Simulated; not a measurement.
# Cl in [Ne] 3s2 3p5: an all-electron calculation

Wanted: eigenvalues, radial structure and energy terms of neutral chlorine.

Method: non-relativistic Kohn-Sham, PBE, spin-unpolarised, spherical densities, point nucleus. Code: a radial shooting solver on a logarithmic mesh, Libxc functionals.

**Experimental background.**

From NIST: ionisation energy of Cl 12.9676 eV.

The runs below are set against these values where they give the same quantity.

### Step 1. The atom as given

* element: chlorine (Z = 17)
* charge: 0
* electrons: 17
* configuration: [Ne] 3s2 3p5

The outer shells:

Cl
```
[Ne] core
3s [↑↓]
3p [↑↓][↑↓][↑ ]
```

In the logs a row gives level, spin channel, occupation and eigenvalue; Etot, Ekin, Encl (electron-nucleus), Eh (Hartree) and Exc are energies, all in hartree; err is the last residual, it the number of iterations.

### Step 2. The run

Settings of this run:

```text
Z 17
configuration [Ne] 3s2 3p5
relativity non-relativistic
functional pbe,pbe
spin unpolarised
nucleus point
```

What it wrote:

```text
1s      1   2.0000        -100.71102552
2s      1   2.0000          -9.22321830
2p      1   6.0000          -7.04009473
3s      1   2.0000          -0.75442434
3p      1   5.0000          -0.31639436
Etot -459.9625885116375
Ekin 459.39853906436497
Encl -1094.3465548719328
Eh 202.95138885251572
Exc -27.965961556585377
err 4.748364448390997e-10
it 14
```

### Step 3. Shells

Sizes of the orbitals, from the radial functions (bohr):

| level | occupation | energy (eV) | <r> | outermost maximum (interpolated) | 90 % within | nodes |
| --- | --- | --- | --- | --- | --- | --- |
| 1s | 2 | -2740.5 | 0.09142 | 0.0599 | 0.163 | 0 |
| 2s | 2 | -250.98 | 0.4463 | 0.364 | 0.698 | 1 |
| 2p | 6 | -191.57 | 0.4076 | 0.302 | 0.677 | 0 |
| 3s | 2 | -20.529 | 1.542 | 1.29 | 2.34 | 2 |
| 3p | 5 | -8.610 | 1.844 | 1.43 | 2.93 | 1 |

Radial density 4πr²ρ:

| r (bohr) | 4πr²ρ (e/bohr) |
| --- | --- |
| 0.00295 | 0.3189 |
| 0.00426 | 0.6366 |
| 0.00616 | 1.246 |
| 0.00883 | 2.338 |
| 0.0128 | 4.270 |
| 0.0184 | 7.355 |
| 0.0266 | 11.64 |
| 0.0385 | 16.33 |
| 0.0551 | 19.35 |
| 0.0797 | 18.62 |
| 0.115 | 14.85 |
| 0.166 | 13.47 |
| 0.240 | 17.32 |
| 0.347 | 19.00 |
| 0.498 | 12.33 |
| 0.719 | 4.792 |
| 1.04 | 3.993 |
| 1.50 | 4.449 |
| 2.17 | 2.417 |
| 3.11 | 0.6465 |
| 4.49 | 0.07865 |
| 6.49 | 0.003422 |

Radial Coulomb (F) and exchange (G) integrals, eV:

| integral | shells | value |
| --- | --- | --- |
| F0 | 3p, 3p | 13.436 |
| F2 | 3p, 3p | 6.625 |
| F0 | 3p, 3s | 14.548 |
| G1 | 3p, 3s | 9.462 |
| F0 | 3p, 2p | 18.608 |
| F2 | 3p, 2p | 2.947 |
| G0 | 3p, 2p | 1.144 |
| G2 | 3p, 2p | 1.143 |
| F0 | 3p, 2s | 18.400 |
| G1 | 3p, 2s | 0.875 |

X-ray form factor f at sin θ/λ (1/Å): 0.05: 16.51, 0.15: 13.60, 0.25: 10.64, 0.4: 8.17, 0.6: 6.57, 1: 4.00, 1.5: 2.16.

### Step 4. Results

```
                        quantity                value
                    total energy   -459.96259 hartree
exchange-correlation share of it               6.08 %
                            −T/E               0.9988
          highest occupied level        3p, -8.610 eV
    most extended occupied level  3p, <r> = 1.84 bohr
 radius at density 0.001 e/bohr³            3.91 bohr
    maxima of the radial density                    3
         ionisation energy, NIST     12.968 (exp.) eV
```

3 principal shells are occupied and 3 maxima appear in the radial density. −T/E = 0.9988, near the virial value of 1. Minus the highest eigenvalue, 8.610 eV, is 66 % of the tabulated ionisation energy (12.968 eV); the potential of a semilocal functional falls off too fast, so its top eigenvalue is too shallow. Spin polarisation and multiplet splitting are left out.

The run behind this took 0.05 s of wall time on one thread (processor not recorded).
